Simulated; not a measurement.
# LaTaN2O: lattice vibrations and screening

This session takes LaTaN2O and sets out to relax the cell, tighten the relaxation for response calculations and get the zone-centre modes.

Method: DFT PBEsol, scalar-relativistic, plane waves, PAW.

## (1) The system as given

The structure is monoclinic, space group C2/m (No. 12). The conventional cell has a = 7.967 Å, b = 8.071 Å, c = 5.735 Å, α = 90.00°, β = 133.64°, γ = 90.00°. La (site symmetry m) has 4 N at 2.47 to 2.71 Å and 2 O at 2.60 Å as nearest neighbours. Around Ta (site symmetry -1) lie 2 O at 2.05 Å and 4 N at 2.08 Å. N (site symmetry 2) is surrounded by 2 Ta at 2.08 Å and 2 La at 2.71 Å. N (site symmetry m) is surrounded by 2 Ta at 2.08 Å and 2 La at 2.47 to 2.63 Å. O (site symmetry 2) has 2 Ta at 2.05 Å and 2 La at 2.60 Å as nearest neighbours.

Coordinates:

```cif
data_structure
_symmetry_space_group_name_H-M 'P 1'
_symmetry_Int_Tables_number 1
_cell_length_a 5.6703
_cell_length_b 5.6703
_cell_length_c 5.7346
_cell_angle_alpha 119.001
_cell_angle_beta 119.001
_cell_angle_gamma 90.742
_cell_volume 133.42
loop_
_atom_site_label
_atom_site_type_symbol
_atom_site_fract_x
_atom_site_fract_y
_atom_site_fract_z
_atom_site_occupancy
La1 La 0.24957 0.24957 0.50691 1
La2 La 0.75043 0.75043 0.49309 1
Ta1 Ta 0.00000 0.50000 0.00000 1
Ta2 Ta 0.50000 0.00000 0.00000 1
N1 N 0.23120 0.76880 0.50000 1
N2 N 0.32555 0.32555 0.03148 1
N3 N 0.76880 0.23120 0.50000 1
N4 N 0.67445 0.67445 0.96852 1
O1 O 0.81089 0.18911 0.00000 1
O2 O 0.18911 0.81089 0.00000 1
```

The structure comes from the Materials Project (structure only).

## (2) Quick check of gap, pressure and forces

File input.yaml:

```yaml
crystal:
  lattice:
    - [3.983451, -4.035399, 0.0]
    - [3.983451, 4.035399, 0.0]
    - [-3.95767, 0.0, 4.150066]
  atoms:
    - { symbol: La, position: [0.249566, 0.249566, 0.506906] }
    - { symbol: La, position: [0.750434, 0.750434, 0.493094] }
    - { symbol: Ta, position: [0.0, 0.5, 0.0] }
    - { symbol: Ta, position: [0.5, 0.0, 0.0] }
    - { symbol: "N", position: [0.2312, 0.7688, 0.5] }
    - { symbol: "N", position: [0.325549, 0.325549, 0.031479] }
    - { symbol: "N", position: [0.7688, 0.2312, 0.5] }
    - { symbol: "N", position: [0.674451, 0.674451, 0.968521] }
    - { symbol: O, position: [0.810894, 0.189106, 0.0] }
    - { symbol: O, position: [0.189106, 0.810894, 0.0] }
basis:
  ecutwfc: 420
kpoints:
  mp_grid: { grid: [4, 4, 4] }
hamiltonian:
  xc: pbesol
scf:
  occupations: { method: gaussian, width: 0.1 }
output:
  forces: true
  stress: true
  eigenvalues: true
```

Started as:

```bash
> dft run input.yaml --threads 4 --pin off --max-ram 10240MiB --backend cpu --events-out ev --progress --plain --runs-dir out
```

The program printed, shortened:

```text
[...]
SCF converged after 8 iterations
Free energy (F): -34586.336318 eV
[...]
E sigma→0 (E₀):  -34586.336318 eV
Entropy (-TS):   -0.000000 eV (-0.000 meV/atom)
Fermi energy:    13.797919 eV
[...]
--- Forces (eV/Å), atoms counted from 1 ---
  atom   1  La    -0.00945492     0.00000000    -0.00800303
  atom   2  La     0.00945492     0.00000000     0.00800303
  atom   3  Ta     0.00000000     0.00000000     0.00000000
  atom   4  Ta     0.00000000    -0.00000000     0.00000000
  atom   5  N      0.00000000    -0.07313251     0.00000000
  atom   6  N     -0.01330499     0.00000000    -0.08720510
  atom   7  N     -0.00000000     0.07313251    -0.00000000
  atom   8  N      0.01330499     0.00000000     0.08720510
[...]
--- Stress (GPa, compression-positive) ---
       -7.030626       0.000000      -0.045150
        0.000000      -6.642488      -0.000000
       -0.045150      -0.000000      -6.769592
  P = ⅓ Tr σ = -6.8142 GPa (-68.142 kbar)
--- Band table (eV; the first three rows and the last of 24) ---
[...]
```

Wall time 5.2 s (4 threads of Intel Xeon at 2.70GHz, shared host); peak memory 0.62 GiB.

The probe gives pressure -6.8 GPa, largest force 0.09 eV/Å, gap on this mesh 0.62 eV. The gap decides the next run's mesh: 6×6×8 points and a smearing of 0.02 eV.

## (3) Relaxing cell and atoms

Changes to input.yaml since step 2:

```diff
@@ -19,3 +19,3 @@
 kpoints:
-  mp_grid: { grid: [4, 4, 4] }
+  mp_grid: { grid: [6, 6, 8] }
 hamiltonian:
@@ -23,3 +23,3 @@
 scf:
-  occupations: { method: gaussian, width: 0.1 }
+  occupations: { method: gaussian, width: 0.02 }
 output:
@@ -28 +28,10 @@
   eigenvalues: true
+  write_density: true
+  write_potential: true
+  elf: true
+  volumetric_format: npy
+relax:
+  adjacent_minimum: "off"
+  f_tol: 0.005
+  max_steps: 80
+  cell: { stress_tol: 0.05 }
```

Started as:

```bash
> dft run input.yaml --threads 4 --pin off --max-ram 10240MiB --backend cpu --events-out ev --progress --plain --runs-dir out
```

The program printed:

```text
Warning: RAYON_NUM_THREADS=4 ignored (pool sized by the plan → 4); use --threads N
Engine: dft, x86_64-unknown-linux-gnu
Pseudopotentials: kind: paw
Pseudopotential: La, paw, valence charge 11, recommended cutoff 420 eV (normal), La.paw
Pseudopotential: Ta, paw, valence charge 13, recommended cutoff 420 eV (normal), Ta.paw
Pseudopotential: N, paw, valence charge 5, recommended cutoff 420 eV (normal), N.paw
Pseudopotential: O, paw, valence charge 6, recommended cutoff 420 eV (normal), O.paw
Functional definition: PBEsol
  exchange = pbesol_x
  correlation = pbesol_c
Crystal: 10 atoms, lattice volume = 133.423 Å³
Basis set: ecut = 420 eV, 2631 PW (Γ), exchange–correlation on 80×80×80 points (8 copies of the dense FFT grid, shifted against one another)
Bands: 50, of which v1, the nominal top of the filled ones, is band 40 counted from 1 (39 counted from 0)
Symmetry: 4 space group operations
Space group: C2/m (ITA 12), of the structure as read, at distance tolerance 5.1e-5 Å
k-points: 89 of 288
Non-local potential: La, projectors of the file, l = 0: 3, l = 1: 2, l = 2: 2, l = 3: 3
Non-local potential: Ta, projectors of the file, l = 0: 3, l = 1: 2, l = 2: 2, l = 3: 1
Non-local potential: N, projectors of the file, l = 0: 2, l = 1: 2, l = 2: 1
Non-local potential: O, projectors of the file, l = 0: 2, l = 1: 2, l = 2: 1
PAW form: soft (Blöchl's): semilocal exchange-correlation on the pseudo side does not see the compensation charge
PAW frozen core: La, regenerated for the run's functional, and the local potential with it (the file was generated under x = pbe(κ = 0.804, μ = 0.2195149727645171), c = pbe(β = 0.06672455060314922))
PAW frozen core: Ta, regenerated for the run's functional, and the local potential with it (the file was generated under x = pbe(κ = 0.804, μ = 0.2195149727645171), c = pbe(β = 0.06672455060314922))
PAW frozen core: N, regenerated for the run's functional, and the local potential with it (the file was generated under x = pbe(κ = 0.804, μ = 0.2195149727645171), c = pbe(β = 0.06672455060314922))
PAW frozen core: O, regenerated for the run's functional, and the local potential with it (the file was generated under x = pbe(κ = 0.804, μ = 0.2195149727645171), c = pbe(β = 0.06672455060314922))
PAW one-centre angular grid: La, 590 points (default); XC on 64 Gauss nodes
PAW one-centre angular grid: Ta, 590 points (default); XC on 64 Gauss nodes
PAW one-centre angular grid: N, 110 points (default); XC on 64 Gauss nodes
PAW one-centre angular grid: O, 110 points (default); XC on 64 Gauss nodes
Initial density: superposition of atomic densities (neutral atoms: chi_scale 0, normalization atom), corrected by the library's trained network
Initial wavefunctions: pseudopotential atomic-orbital guess
Functional: x = pbesol(κ = 0.804, μ = 0.12345679012345678), c = pbesol(β = 0.046)
SCF iter   1: F=—  HF=-34586.399433 eV  |F-HF|=—  |Δ(HF+E_count)|=         —  Δρ=1.37e-2  dr2=2.27e-1  ethr=1.77e-3  ⟨swp⟩=6.0  Hψ=17868  notcnv=0  defer=12
preconditioner: auto → Resta (q_TF=auto, 2.505 Å⁻¹)  ε∞=6.4  [insulator: Δε(μ)=0.538 eV  Ē_g=10.704 eV  σ=0.020 eV  W_gap=1.00  n_scr=26 (ndim 8)  ℏωp=24.9 eV  f_vac=0.000  D(μ)=0.00/eV (n_scr^D=0)  ε∞_Penn≈6.4]
SCF iter   2: F=—  HF=-34586.352149 eV  |F-HF|=—  |Δ(HF+E_count)|=   4.73e-2  Δρ=3.82e-3  dr2=1.59e-2  ethr=2.84e-4  ⟨swp⟩=3.3  Hψ=8632  notcnv=0  defer=462
SCF iter   3: F=—  HF=-34586.349345 eV  |F-HF|=—  |Δ(HF+E_count)|=   2.80e-3  Δρ=1.66e-3  dr2=2.93e-3  ethr=1.99e-5  ⟨swp⟩=3.0  Hψ=7359  notcnv=0  defer=462
SCF iter   4: F=—  HF=-34586.349039 eV  |F-HF|=—  |Δ(HF+E_count)|=   3.06e-4  Δρ=2.82e-4  dr2=9.80e-5  ethr=3.66e-6  ⟨swp⟩=3.2  Hψ=7916  notcnv=0  defer=462
SCF iter   5: F=—  HF=-34586.349058 eV  |F-HF|=—  |Δ(HF+E_count)|=   1.89e-5  Δρ=1.93e-4  dr2=4.80e-5  ethr=1.23e-7  ⟨swp⟩=2.0  Hψ=7348  notcnv=0  defer=462
SCF iter   6: F=—  HF=-34586.349051 eV  |F-HF|=—  |Δ(HF+E_count)|=   6.88e-6  Δρ=3.96e-5  dr2=2.58e-6  ethr=5.99e-8  ⟨swp⟩=2.0  Hψ=6254  notcnv=0  defer=462
SCF iter   7: F=—  HF=-34586.349051 eV  |F-HF|=—  |Δ(HF+E_count)|=   3.88e-8  Δρ=1.17e-5  dr2=1.67e-7  ethr=3.23e-9  ⟨swp⟩=2.0  Hψ=6463  notcnv=0  defer=462
SCF iter   8: F=-34586.349051 eV  HF=-34586.349051 eV  |F-HF|=6.18e-9  |Δ(HF+E_count)|=   7.61e-8  Δρ=3.19e-6  dr2=1.73e-8  ethr=1.25e-10  ⟨swp⟩=19.8  Hψ=37246  notcnv=0
SCF 1 converged in 8 iterations: F = -34586.349051 eV  dr2 = 1.73e-8
relax step   1: F+E_penalty+E_count = -34586.34905085 eV  Δ(F+E_penalty+E_count) = +0.000e0 eV  max|allowed force component| = 9.021e-2 eV/Å  Δτ_max = 0.0000 Å  P = -6.840 GPa  Ω = 133.423 Å³  (8 SCF iters, dr2 threshold 1.00e-7 eV, accepted)
[... from here on, the SCF cycles and remarks between the steps are left out ...]
relax step   2: F+E_penalty+E_count = -34586.40308101 eV  Δ(F+E_penalty+E_count) = -5.403e-2 eV  max|allowed force component| = 1.092e-1 eV/Å  Δτ_max = 0.0411 Å  P = +6.040 GPa  Ω = 125.997 Å³  energy of the carried Pulay correction = +2.309e-2 eV  (7 SCF iters, dr2 threshold 1.00e-6 eV, accepted)
relax step   3: F+E_penalty+E_count = -34586.45834723 eV  Δ(F+E_penalty+E_count) = -5.527e-2 eV  max|allowed force component| = 1.169e-1 eV/Å  Δτ_max = 0.0242 Å  P = -0.179 GPa  Ω = 129.348 Å³  energy of the carried Pulay correction = +1.251e-2 eV  (6 SCF iters, dr2 threshold 1.00e-6 eV, accepted)
relax step   4: F+E_penalty+E_count = -34586.47369805 eV  Δ(F+E_penalty+E_count) = -1.535e-2 eV  max|allowed force component| = 4.621e-2 eV/Å  Δτ_max = 0.1103 Å  P = +0.062 GPa  Ω = 129.172 Å³  energy of the carried Pulay correction = +1.306e-2 eV  (7 SCF iters, dr2 threshold 8.55e-7 eV, accepted)
relax step   5: F+E_penalty+E_count = -34586.47612483 eV  Δ(F+E_penalty+E_count) = -2.427e-3 eV  max|allowed force component| = 1.142e-2 eV/Å  Δτ_max = 0.0174 Å  P = -0.020 GPa  Ω = 129.156 Å³  energy of the carried Pulay correction = +1.311e-2 eV  (5 SCF iters, dr2 threshold 1.00e-6 eV, accepted)
relax step   6: F+E_penalty+E_count = -34586.47616497 eV  Δ(F+E_penalty+E_count) = -4.014e-5 eV  max|allowed force component| = 2.128e-3 eV/Å  Δτ_max = 0.0026 Å  P = +0.001 GPa  Ω = 129.154 Å³  energy of the carried Pulay correction = +1.311e-2 eV  (6 SCF iters, dr2 threshold 8.29e-9 eV, accepted)
relax step   7: F+E_penalty+E_count = -34586.46529560 eV  Δ(F+E_penalty+E_count) = +1.087e-2 eV  max|allowed force component| = 2.371e-3 eV/Å  Δτ_max = 0.0000 Å  P = -0.150 GPa  Ω = 129.154 Å³  stress off target by 1.90e-1 GPa  SCF on the basis re-selected at this cell (its energy is not comparable with the rows above)  (6 SCF iters)
relax step   8: F+E_penalty+E_count = -34586.46560256 eV  Δ(F+E_penalty+E_count) = -3.070e-4 eV  max|allowed force component| = 5.630e-4 eV/Å  Δτ_max = 0.0008 Å  P = -0.001 GPa  Ω = 129.069 Å³  energy of the carried Pulay correction = +2.624e-4 eV  (4 SCF iters, dr2 threshold 9.05e-8 eV, accepted)
relax step   9: F+E_penalty+E_count = -34586.46536066 eV  Δ(F+E_penalty+E_count) = +2.419e-4 eV  max|allowed force component| = 5.685e-4 eV/Å  Δτ_max = 0.0000 Å  P = -0.003 GPa  Ω = 129.069 Å³  stress off target by 1.46e-2 GPa  SCF on the basis re-selected at this cell (its energy is not comparable with the rows above)  (5 SCF iters)
basis re-selected at this cell: Δ(F+E_penalty+E_count) = +2.419e-4 eV, ΔP = -0.002 GPa vs the last step (what re-selecting the basis moved, of the pressure what is left beyond the Pulay correction that the steps carried, after the strain that the cell walked since its last selection, with what the two solves' SCF thresholds leave and, on support functions, any second-order correction that the steps lacked; it is no measure of the basis error at this ecutwfc). This SCF's stress stands 1.46e-2 GPa from its target on what of the cell is left free (relax.cell.stress_tol is 5.00e-2 GPa) and its largest allowed force component is 5.68e-4 eV/Å (relax.f_tol is 5.00e-3 eV/Å): within both
SCF converged after 5 iterations
Free energy (F): -34586.465361 eV
Harris-Foulkes:  -34586.465361 eV  (|F-HF|=1.46e-11)
Internal energy: -34586.465361 eV  (E = F + TS)
E sigma→0 (E₀):  -34586.465361 eV
Fermi energy:    14.384719 eV
--- Per-component energies (eV) ---
  E_band       = -169.853489
  E_kinetic    = 1986.547761
  E_local      = -3157.804301  (includes V_loc(G=0)·N_el)
  E_nonlocal   = 509.662940
  E_hartree    = 1099.459765
  E_xc         = -1097.252436
  E_vxc        = -1196.768768  (∫ρ·V_xc dr)
  E_paw        = -27998.596127  (= ΣΔE_a)
  E_vpaw       = -510.416222  (= ΣTr[D̂ρ^β])
  E_aug_tail   = 0.005614  (compensation charges beyond the density's cutoff)
  E_ewald      = -5929.437859
  E_core_change = 0.949283  (= ΣΔE_core)
  E_smearing   = -0.000000  (= −TS)
  E_closure    = 0.000000  (closes the sum)
  Σ components = -34586.465361   (vs F -34586.465361, Δ=0.00e0)
--- Forces (eV/Å), atoms counted from 1 ---
  atom   1  La    -0.00006893    -0.00000000     0.00031912
  atom   2  La     0.00006893     0.00000000    -0.00031912
  atom   3  Ta     0.00000000    -0.00000000     0.00000000
  atom   4  Ta     0.00000000     0.00000000     0.00000000
  atom   5  N     -0.00000000    -0.00004311     0.00000000
  atom   6  N      0.00013455     0.00000000    -0.00003470
  atom   7  N      0.00000000     0.00004311    -0.00000000
  atom   8  N     -0.00013455    -0.00000000     0.00003470
  atom   9  O     -0.00000000     0.00056850    -0.00000000
  atom  10  O      0.00000000    -0.00056850     0.00000000
  max |Σ_I F_I| component: 0.00e0 eV/Å
--- Stress (GPa, compression-positive) ---
       -0.014642       0.000000      -0.000349
        0.000000       0.001250       0.000000
       -0.000349       0.000000       0.003915
  P = ⅓ Tr σ = -0.0032 GPa (-0.032 kbar)
--- Band table (eV; the first three rows and the last of 89) ---
  k-point 0: bands = ["-53.9543", "-53.9528", "-20.8263", "-20.7265", "-20.5002", "-20.4922", "-20.4631", "-20.4578", "-17.3596", "-17.2268", "-5.3354", "-4.1612", "-1.8159", "-1.5868", "-1.5154", "-1.1568", "-1.1207", "-0.9130", "0.3326", "1.2714", "1.6717", "2.0462", "6.9911", "8.6978", "8.7557", "8.9687", "9.3258", "9.8991", "10.1438", "10.3382", "10.4096", "11.7304", "12.1766", "12.2442", "12.4724", "12.8293", "13.2051", "13.5377", "13.5720", "14.0807", "14.8668", "15.0445", "15.1225", "15.8387", "17.1067", "17.3533", "17.3667", "17.4022", "17.5115", "17.6584"]
[... 3 lines left out ...]
--- Relaxed structure (7 steps of the walk, 7 accepted, 2 SCFs on fresh bases) ---
  F+E_penalty+E_count = -34586.46536066 eV   max|allowed force component| = 5.685e-4 eV/Å   (the final SCF, on the basis selected at the relaxed cell)
  cell:  # Å, volume = 129.0690 Å³
    - [3.9260794173195106, -3.986540021192701, -0.012118361550194665]
    - [3.9260794173195106, 3.986540021192701, -0.012118361550194665]
    - [-3.913294961526595, 2.896301645685424e-33, 4.1353014917080735]
  atoms:
    - { symbol: La, position: [0.25369262754733246, 0.25369262754733246, 0.507387533344015] }
    - { symbol: La, position: [0.7463073724526677, 0.7463073724526677, 0.4926124666559848] }
    - { symbol: Ta, position: [4.206704429243757e-17, 0.4999999999999999, -2.168404344971009e-19] }
    - { symbol: Ta, position: [0.4999999999999999, 4.206704429243757e-17, -2.168404344971009e-19] }
    - { symbol: N, position: [0.2499868206413377, 0.7500131793586624, 0.5] }
    - { symbol: N, position: [0.3136030246734523, 0.3136030246734523, 2.149125800422801e-5] }
    - { symbol: N, position: [0.7500131793586624, 0.2499868206413377, 0.5] }
    - { symbol: N, position: [0.6863969753265478, 0.6863969753265478, 0.9999785087419957] }
    - { symbol: O, position: [0.814355465759453, 0.18564453424054697, -4.336808689942018e-19] }
    - { symbol: O, position: [0.18564453424054697, 0.814355465759453, -4.336808689942018e-19] }
```

It took 2.8 min on 4 threads of Intel Xeon at 2.70GHz, shared host; peak memory 0.91 GiB.

Relaxation path:

```csv
step,E - E(step 1) (eV/cell),largest force component (eV/Å),pressure (GPa),volume (Å³)
1,0.0000,0.0902,-6.84,133.42
2,-0.0540,0.1092,6.04,126.00
3,-0.1093,0.1169,-0.18,129.35
4,-0.1246,0.0462,0.06,129.17
5,-0.1271,0.0114,-0.02,129.16
6,-0.1271,0.0021,0.00,129.15
7,-0.1162,0.0024,-0.15,129.15
8,-0.1166,0.0006,0.00,129.07
9,-0.1163,0.0006,0.00,129.07
```

Step 1 is the start. Steps 7, 9 each repeat the geometry before them on a plane-wave basis chosen anew, so the energy can jump there without any move.

Lengths and angles in the start's conventional setting:

|  | before | after | change |
| --- | --- | --- | --- |
| a (Å) | 7.967 | 7.852 | -1.4 % |
| b (Å) | 8.071 | 7.973 | -1.2 % |
| c (Å) | 5.735 | 5.693 | -0.7 % |
| β (°) | 133.64 | 133.60 | 0.0 % |
| volume (Å³/atom) | 13.34 | 12.91 | -3.3 % |
| shortest distance (Å) | 2.051 | 2.029 | -1.1 % |
| space group (0.01 Å) | C2/m | Fmmm | changed |

The maps below are laid out on this run's own conventional cell (a, b, c = 7.852, 7.973, 8.246 Å).

Density in a lattice plane of the grid's cell (edges 7.85 and 7.97 Å, at 0.000 of the third edge), which holds Ta and N and O.

Ten even steps from '0' (0.07 e/Å³) to '9' (7.41 e/Å³):
```
000000133100000133100000
110000011000000011000001
851001210000000001210015
962025652000000025652026
321035453012321035453012
000025652026962025652000
000001210015851001210000
000011000001110000011000
000133100000000000133100
000244200000000000244200
000133100000000000133100
000011000001110000011000
000001210015851001210000
000025652026962025652000
321035453012321035453012
962025652000000025652026
851001210000000001210015
110000011000000011000001
000000133100000133100000
000000244200000244200000
```
Columns run along the first of these edges and rows up along the second, over one cell in 24 and 20 even steps from the bottom left corner. Atoms in the plane (fractional): Ta at (0.25, 0.25), Ta at (0.75, 0.75), Ta at (0.25, 0.75), Ta at (0.75, 0.25), N at (0.31, 0.00), N at (0.81, 0.50), N at (0.19, 0.50), N at (0.69, 0.00), O at (0.00, 0.19), O at (0.50, 0.69), O at (0.00, 0.81), O at (0.50, 0.31).

ELF in the same plane.

Ten even steps from ' ' (0.00) to '@' (0.83):
```
==--..  ==%%@@%%%%@@%%--..--%%@@%%%%@@%%==  ..--
@@@@**::..--++##@@%%++..  ..++%%@@##++--..::**@@
##@@@@--..++**==::::..........::::==**++..--@@@@
--##@@::**%%**%%##..::**##**::..##%%**%%**::@@##
@@@@##::%%++  ++%%::##@@@@@@##::%%++  ++%%::##@@
##**::..##%%**%%**::@@##--##@@::**%%**%%##..::**
......::::==**++..--@@@@##@@@@--..++**==::::....
  ..++%%@@##++--..::**@@@@@@**::..--++##@@%%++..
..--%%@@%%%%@@%%==  ..--==--..  ==%%@@%%%%@@%%--
..==@@%%..::%%@@++              ++@@%%::..%%@@==
..--%%@@%%%%@@%%==  ..--==--..  ==%%@@%%%%@@%%--
  ..++%%@@##++--..::**@@@@@@**::..--++##@@%%++..
......::::==**++..--@@@@##@@@@--..++**==::::....
##**::..##%%**%%**::@@##--##@@::**%%**%%##..::**
@@@@##::%%++  ++%%::##@@@@@@##::%%++  ++%%::##@@
--##@@::**%%**%%##..::**##**::..##%%**%%**::@@##
##@@@@--..++**==::::..........::::==**++..--@@@@
@@@@**::..--++##@@%%++..  ..++%%@@##++--..::**@@
==--..  ==%%@@%%%%@@%%--..--%%@@%%%%@@%%==  ..--
        ++@@%%::..%%@@==..==@@%%..::%%@@++      
```
Columns run along the first of these edges and rows up along the second, over one cell in 24 and 20 even steps from the bottom left corner. Atoms in the plane (fractional): Ta at (0.25, 0.25), Ta at (0.75, 0.75), Ta at (0.25, 0.75), Ta at (0.75, 0.25), N at (0.31, 0.00), N at (0.81, 0.50), N at (0.19, 0.50), N at (0.69, 0.00), O at (0.00, 0.19), O at (0.50, 0.69), O at (0.00, 0.81), O at (0.50, 0.31).

Both are smooth fields of the valence electrons: close to the nuclei they are not physical.

The highest ELF values outside the cores: 0.84 in the shell around N, 0.6 Å from N; 0.83 in the shell around O, 0.6 Å from O; 0.82 beside O, off the lines to its neighbours, 0.7 Å from O.

[end of part 1 of 4]
